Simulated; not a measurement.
# CaSb2 (P2_1/m): local probes and further properties

Aim: for CaSb2 (P2_1/m) in the cell below, make these runs: field gradients and densities at the nuclei; the cell as listed in the source, atoms relaxed.

Program: an electronic-structure code. Level of theory: DFT PBE, scalar-relativistic, plane waves, PAW. These are calculated values, not measurements.

## 1. The starting structure

Symmetry: P2_1/m, No. 11, monoclinic system. Conventional cell: a = 4.689 Å, b = 4.288 Å, c = 8.892 Å, α = 90.00°, β = 104.67°, γ = 90.00°. Ca (site symmetry m) is surrounded by 10 Sb at 3.26 to 3.73 Å. Sb (site symmetry m) has 4 Sb at 3.03 to 3.35 Å and 4 Ca at 3.33 to 3.40 Å as nearest neighbours. Around Sb (site symmetry m) lie 2 Sb at 2.99 Å and 4 Ca at 3.26 to 3.27 Å.

Coordinates:

```
CELL_PARAMETERS angstrom
4.68876 0.00000 -0.06113
0.00000 4.28844 0.00000
-2.13999 0.00000 8.63114
ATOMIC_POSITIONS crystal
Ca 0.40857 0.25000 0.29131
Ca 0.59143 0.75000 0.70869
Sb 0.77977 0.25000 0.01484
Sb 0.22023 0.75000 0.98516
Sb 0.04955 0.25000 0.62126
Sb 0.95045 0.75000 0.37874
```

An earlier run at PBE left this cell at 28.832 Å³/atom and 0.00 GPa (10×10×6 mesh).

## 2. Field gradients and densities at the nuclei

The input, input.yaml:

```yaml
crystal:
  lattice:
    - [4.6887627563, 0.0, -0.0611317181]
    - [0.0, 4.2884401784, 0.0]
    - [-2.139994277, 0.0, 8.6311411622]
  atoms:
    - { symbol: Ca, position: [0.4085669964, 0.25, 0.2913140474] }
    - { symbol: Ca, position: [0.5914330036, 0.75, 0.7086859526] }
    - { symbol: Sb, position: [0.7797718047, 0.25, 0.0148394217] }
    - { symbol: Sb, position: [0.2202281953, 0.75, 0.9851605783] }
    - { symbol: Sb, position: [0.0495529024, 0.25, 0.6212629872] }
    - { symbol: Sb, position: [0.9504470976, 0.75, 0.3787370128] }
basis:
  ecutwfc: 420
  ecutrho_ratio: 4
kpoints:
  mp_grid: { grid: [10, 10, 6] }
hamiltonian:
  xc: pbe
scf:
  occupations: { method: gaussian, width: 0.05 }
output:
  forces: true
  stress: true
  eigenvalues: true
  efg:
    contact_densities: true
    quadrupole_moments_barn: { Sb: -0.543, Ca: -0.0408 }
```

Launch:

```
$ dft run input.yaml --threads 4 --pin off --max-ram 10240MiB --backend cpu --events-out ev --progress --plain --runs-dir out
```

Standard output:

```text
Warning: RAYON_NUM_THREADS=4 ignored (pool sized by the plan → 4); use --threads N
Sb: output.efg is read without spin–orbit coupling, which moves field gradients at and beside such atoms by some per cent and up to a factor of two; PAW files take it under magnetization.noncollinear and magnetization.spin_orbit
Engine: dft, aarch64-unknown-linux-gnu
Pseudopotentials: kind: paw
Pseudopotential: Ca, paw, valence charge 10, recommended cutoff 420 eV (normal), Ca.paw
Pseudopotential: Sb, paw, valence charge 15, recommended cutoff 420 eV (normal), Sb.paw
Functional definition: PBE
  parameter kappa = 0.804
  parameter beta = 0.06672455060314922
  exchange = pbe_x(kappa = kappa, mu = beta*pi^2/3)
  correlation = pbe_c(beta = beta)
Crystal: 6 atoms, lattice volume = 172.989 Å³
Basis set: ecut = 420 eV, 3391 PW (Γ), exchange–correlation on 64×60×120 points (8 copies of the dense FFT grid, shifted against one another)
Bands: 48, of which v1, the nominal top of the filled ones, is band 40 counted from 1 (39 counted from 0)
Symmetry: 4 space group operations
Space group: P21/m (ITA 11), of the structure as read, at distance tolerance 5.6e-5 Å
k-points: 192 of 600
Non-local potential: Ca, projectors of the file, l = 0: 3, l = 1: 2, l = 2: 2
Non-local potential: Sb, projectors of the file, l = 0: 2, l = 1: 2, l = 2: 2, l = 3: 2
PAW form: soft (Blöchl's): semilocal exchange-correlation on the pseudo side does not see the compensation charge
PAW one-centre angular grid: Ca, 110 points (default); XC on 64 Gauss nodes
PAW one-centre angular grid: Sb, 590 points (default); XC on 64 Gauss nodes
Initial density: superposition of atomic densities (neutral atoms: chi_scale 0, normalization atom), corrected by the library's trained network
Initial wavefunctions: pseudopotential atomic-orbital guess
Functional: x = pbe(κ = 0.804, μ = 0.2195149727645171), c = pbe(β = 0.06672455060314922)
SCF iter   1: F=—  HF=-29575.390964 eV  |F-HF|=—  |Δ(HF+E_count)|=         —  Δρ=1.39e-3  dr2=4.07e-3  ethr=1.77e-3  ⟨swp⟩=11.8  Hψ=46529  notcnv=0  defer=28
preconditioner: auto → Kerker (q_TF=auto, 2.399 Å⁻¹)  [metal: Δε(μ)=0.017 eV  Ē_g=6.874 eV  σ=0.050 eV  W_gap=0.19  n_scr=44 (ndim 8)  ℏωp=13.8 eV  f_vac=0.000  D(μ)=1.84/eV (n_scr^D=4)]
SCF iter   2: F=—  HF=-29575.393138 eV  |F-HF|=—  |Δ(HF+E_count)|=   2.17e-3  Δρ=8.68e-4  dr2=1.55e-3  ethr=5.09e-6  ⟨swp⟩=3.1  Hψ=17082  notcnv=0  defer=111
SCF iter   3: F=—  HF=-29575.393407 eV  |F-HF|=—  |Δ(HF+E_count)|=   2.69e-4  Δρ=2.37e-4  dr2=1.63e-4  ethr=1.93e-6  ⟨swp⟩=2.0  Hψ=10876  notcnv=0  defer=111
SCF iter   4: F=—  HF=-29575.393392 eV  |F-HF|=—  |Δ(HF+E_count)|=   1.51e-5  Δρ=9.16e-5  dr2=2.21e-5  ethr=2.04e-7  ⟨swp⟩=3.0  Hψ=16178  notcnv=0  defer=111
SCF iter   5: F=—  HF=-29575.393411 eV  |F-HF|=—  |Δ(HF+E_count)|=   1.97e-5  Δρ=3.01e-5  dr2=5.23e-6  ethr=2.76e-8  ⟨swp⟩=2.0  Hψ=9672  notcnv=0  defer=111
SCF iter   6: F=—  HF=-29575.393411 eV  |F-HF|=—  |Δ(HF+E_count)|=   2.83e-7  Δρ=9.71e-6  dr2=8.21e-7  ethr=6.54e-9  ⟨swp⟩=2.0  Hψ=10979  notcnv=0  defer=111
SCF iter   7: F=—  HF=-29575.393411 eV  |F-HF|=—  |Δ(HF+E_count)|=   8.04e-8  Δρ=4.47e-6  dr2=1.29e-7  ethr=1.03e-9  ⟨swp⟩=2.0  Hψ=9802  notcnv=0  defer=111
SCF iter   8: F=-29575.393411 eV  HF=-29575.393411 eV  |F-HF|=6.87e-9  |Δ(HF+E_count)|=   1.97e-8  Δρ=1.72e-6  dr2=1.20e-8  ethr=1.25e-10  ⟨swp⟩=10.8  Hψ=35858  notcnv=0
SCF 1 converged in 8 iterations: F = -29575.393411 eV  dr2 = 1.20e-8
SCF converged after 8 iterations
Free energy (F): -29575.393411 eV
Harris-Foulkes:  -29575.393411 eV  (|F-HF|=6.87e-9)
Internal energy: -29575.391184 eV  (E = F + TS)
E sigma→0 (E₀):  -29575.392297 eV
Entropy (-TS):   -0.002227 eV (-0.371 meV/atom)
Fermi energy:    9.651787 eV
--- Per-component energies (eV) ---
  E_band       = -930.968667
  E_kinetic    = 1385.493491
  E_local      = -7796.868183  (includes V_loc(G=0)·N_el)
  E_nonlocal   = 1576.361990
  E_hartree    = 3371.228980
  E_xc         = -829.616760
  E_vxc        = -729.341446  (∫ρ·V_xc dr)
  E_paw        = -20019.233062  (= ΣΔE_a)
  E_vpaw       = -2109.078396  (= ΣTr[D̂ρ^β])
  E_aug_tail   = -0.000019  (compensation charges beyond the density's cutoff)
  E_ewald      = -7262.757621
  E_smearing   = -0.002227  (= −TS)
  E_closure    = -0.000000  (closes the sum)
  Σ components = -29575.393411   (vs F -29575.393411, Δ=0.00e0)
--- Forces (eV/Å), atoms counted from 1 ---
  atom   1  Ca    -0.00112134    -0.00000000    -0.00008095
  atom   2  Ca     0.00112134     0.00000000     0.00008095
  atom   3  Sb    -0.00141047    -0.00000000    -0.00041998
  atom   4  Sb     0.00141047     0.00000000     0.00041998
  atom   5  Sb    -0.00066321     0.00000000     0.00020960
  atom   6  Sb     0.00066321    -0.00000000    -0.00020960
  max |Σ_I F_I| component: 5.42e-19 eV/Å
--- Stress (GPa, compression-positive) ---
        0.007235      -0.000000      -0.000396
       -0.000000       0.010522       0.000000
       -0.000396       0.000000      -0.004408
  P = ⅓ Tr σ = 0.0044 GPa (0.044 kbar)
--- PAW observables at the nuclei: V_zz in 10²¹ V/m², potentials from the cell's mean, atoms counted from 1 ---
  atom   1  Ca V_zz =    +0.714202   η = 0.4128   by run symmetry: allowed   C_q = -0.7046 MHz
            electrostatic potential = -2216.449495 V   contact ρ = 41253.265452 e/Å³
  atom   2  Ca V_zz =    +0.714202   η = 0.4128   by run symmetry: allowed   C_q = -0.7046 MHz
            electrostatic potential = -2216.449495 V   contact ρ = 41253.265452 e/Å³
  atom   3  Sb V_zz =   -30.929177   η = 0.0085   by run symmetry: allowed   C_q = +406.0902 MHz
            electrostatic potential = -8409.121390 V   contact ρ = 1350108.511042 e/Å³
  atom   4  Sb V_zz =   -30.929177   η = 0.0085   by run symmetry: allowed   C_q = +406.0902 MHz
            electrostatic potential = -8409.121390 V   contact ρ = 1350108.511042 e/Å³
  atom   5  Sb V_zz =   -38.213785   η = 0.3067   by run symmetry: allowed   C_q = +501.7348 MHz
            electrostatic potential = -8409.038869 V   contact ρ = 1350100.941649 e/Å³
  atom   6  Sb V_zz =   -38.213785   η = 0.3067   by run symmetry: allowed   C_q = +501.7348 MHz
            electrostatic potential = -8409.038869 V   contact ρ = 1350100.941649 e/Å³
--- Band table (eV; the first three rows and the last of 192) ---
  k-point 0: bands = ["-31.6953", "-31.6933", "-19.4856", "-19.4338", "-19.3728", "-19.3586", "-19.3125", "-19.3083", "-19.2936", "-19.2878", "-19.2615", "-19.2604", "-19.2527", "-19.2289", "-19.1949", "-19.1909", "-19.1870", "-19.1747", "-19.1663", "-19.1529", "-19.1524", "-19.1005", "-12.7619", "-12.7362", "-12.7303", "-12.7263", "-12.6893", "-12.6805", "-1.8803", "-0.9864", "1.3503", "3.2911", "6.3454", "6.6099", "7.0274", "7.3241", "7.3581", "7.6245", "9.1168", "10.0874", "10.1160", "10.7540", "11.1253", "11.2801", "11.8619", "12.4437", "12.4802", "12.6970"]
  k-point 1: bands = ["-31.6952", "-31.6933", "-19.4856", "-19.4338", "-19.3728", "-19.3586", "-19.3124", "-19.3083", "-19.2936", "-19.2878", "-19.2615", "-19.2604", "-19.2527", "-19.2290", "-19.1950", "-19.1909", "-19.1871", "-19.1747", "-19.1663", "-19.1529", "-19.1524", "-19.1005", "-12.7609", "-12.7365", "-12.7301", "-12.7272", "-12.6891", "-12.6806", "-1.8388", "-1.0730", "1.4564", "3.2754", "6.1646", "6.3482", "7.0544", "7.3390", "7.5805", "7.8277", "9.1376", "9.9288", "10.1021", "10.8231", "11.2425", "11.3559", "11.8800", "12.4617", "12.4634", "12.6098"]
  k-point 2: bands = ["-31.6952", "-31.6933", "-19.4856", "-19.4338", "-19.3728", "-19.3587", "-19.3124", "-19.3081", "-19.2935", "-19.2878", "-19.2616", "-19.2605", "-19.2527", "-19.2290", "-19.1950", "-19.1909", "-19.1872", "-19.1746", "-19.1663", "-19.1529", "-19.1523", "-19.1005", "-12.7588", "-12.7370", "-12.7298", "-12.7291", "-12.6888", "-12.6809", "-1.7210", "-1.2722", "1.6754", "3.2340", "5.6654", "6.3379", "7.1255", "7.3710", "7.4766", "8.4149", "9.0945", "9.8563", "10.0607", "10.9699", "10.9739", "11.6864", "12.0259", "12.4079", "12.5049", "12.7499"]
  k-point 191: bands = ["-31.6925", "-31.6925", "-19.4125", "-19.4125", "-19.3927", "-19.3927", "-19.2959", "-19.2959", "-19.2945", "-19.2945", "-19.2647", "-19.2647", "-19.2533", "-19.2533", "-19.2116", "-19.2116", "-19.1935", "-19.1935", "-19.1492", "-19.1492", "-19.1147", "-19.1147", "-12.7466", "-12.7466", "-12.7393", "-12.7393", "-12.7124", "-12.7124", "0.3784", "0.3784", "0.7956", "0.7956", "4.8291", "4.8291", "6.2257", "6.2257", "6.8735", "6.8735", "7.9841", "7.9841", "11.0204", "11.0204", "12.1146", "12.1146", "12.8956", "12.8956", "13.5732", "13.5732"]
```

Wall time 24 s (4 threads of Arm Neoverse V1, shared host); peak memory 1.2 GiB.

Result: volume 28.832 Å³/atom, pressure 0.00 GPa, a metal on this mesh.

```csv
site,Vzz (10²¹ V/m²),η,isotope,CQ (MHz)
Ca1,0.714,0.41,43Ca,-0.70
Ca2,0.714,0.41,43Ca,-0.70
Sb3,-30.929,0.01,121Sb,406.09
Sb4,-30.929,0.01,121Sb,406.09
Sb5,-38.214,0.31,121Sb,501.73
Sb6,-38.214,0.31,121Sb,501.73
```

(Part 1 of 2 ends here.)
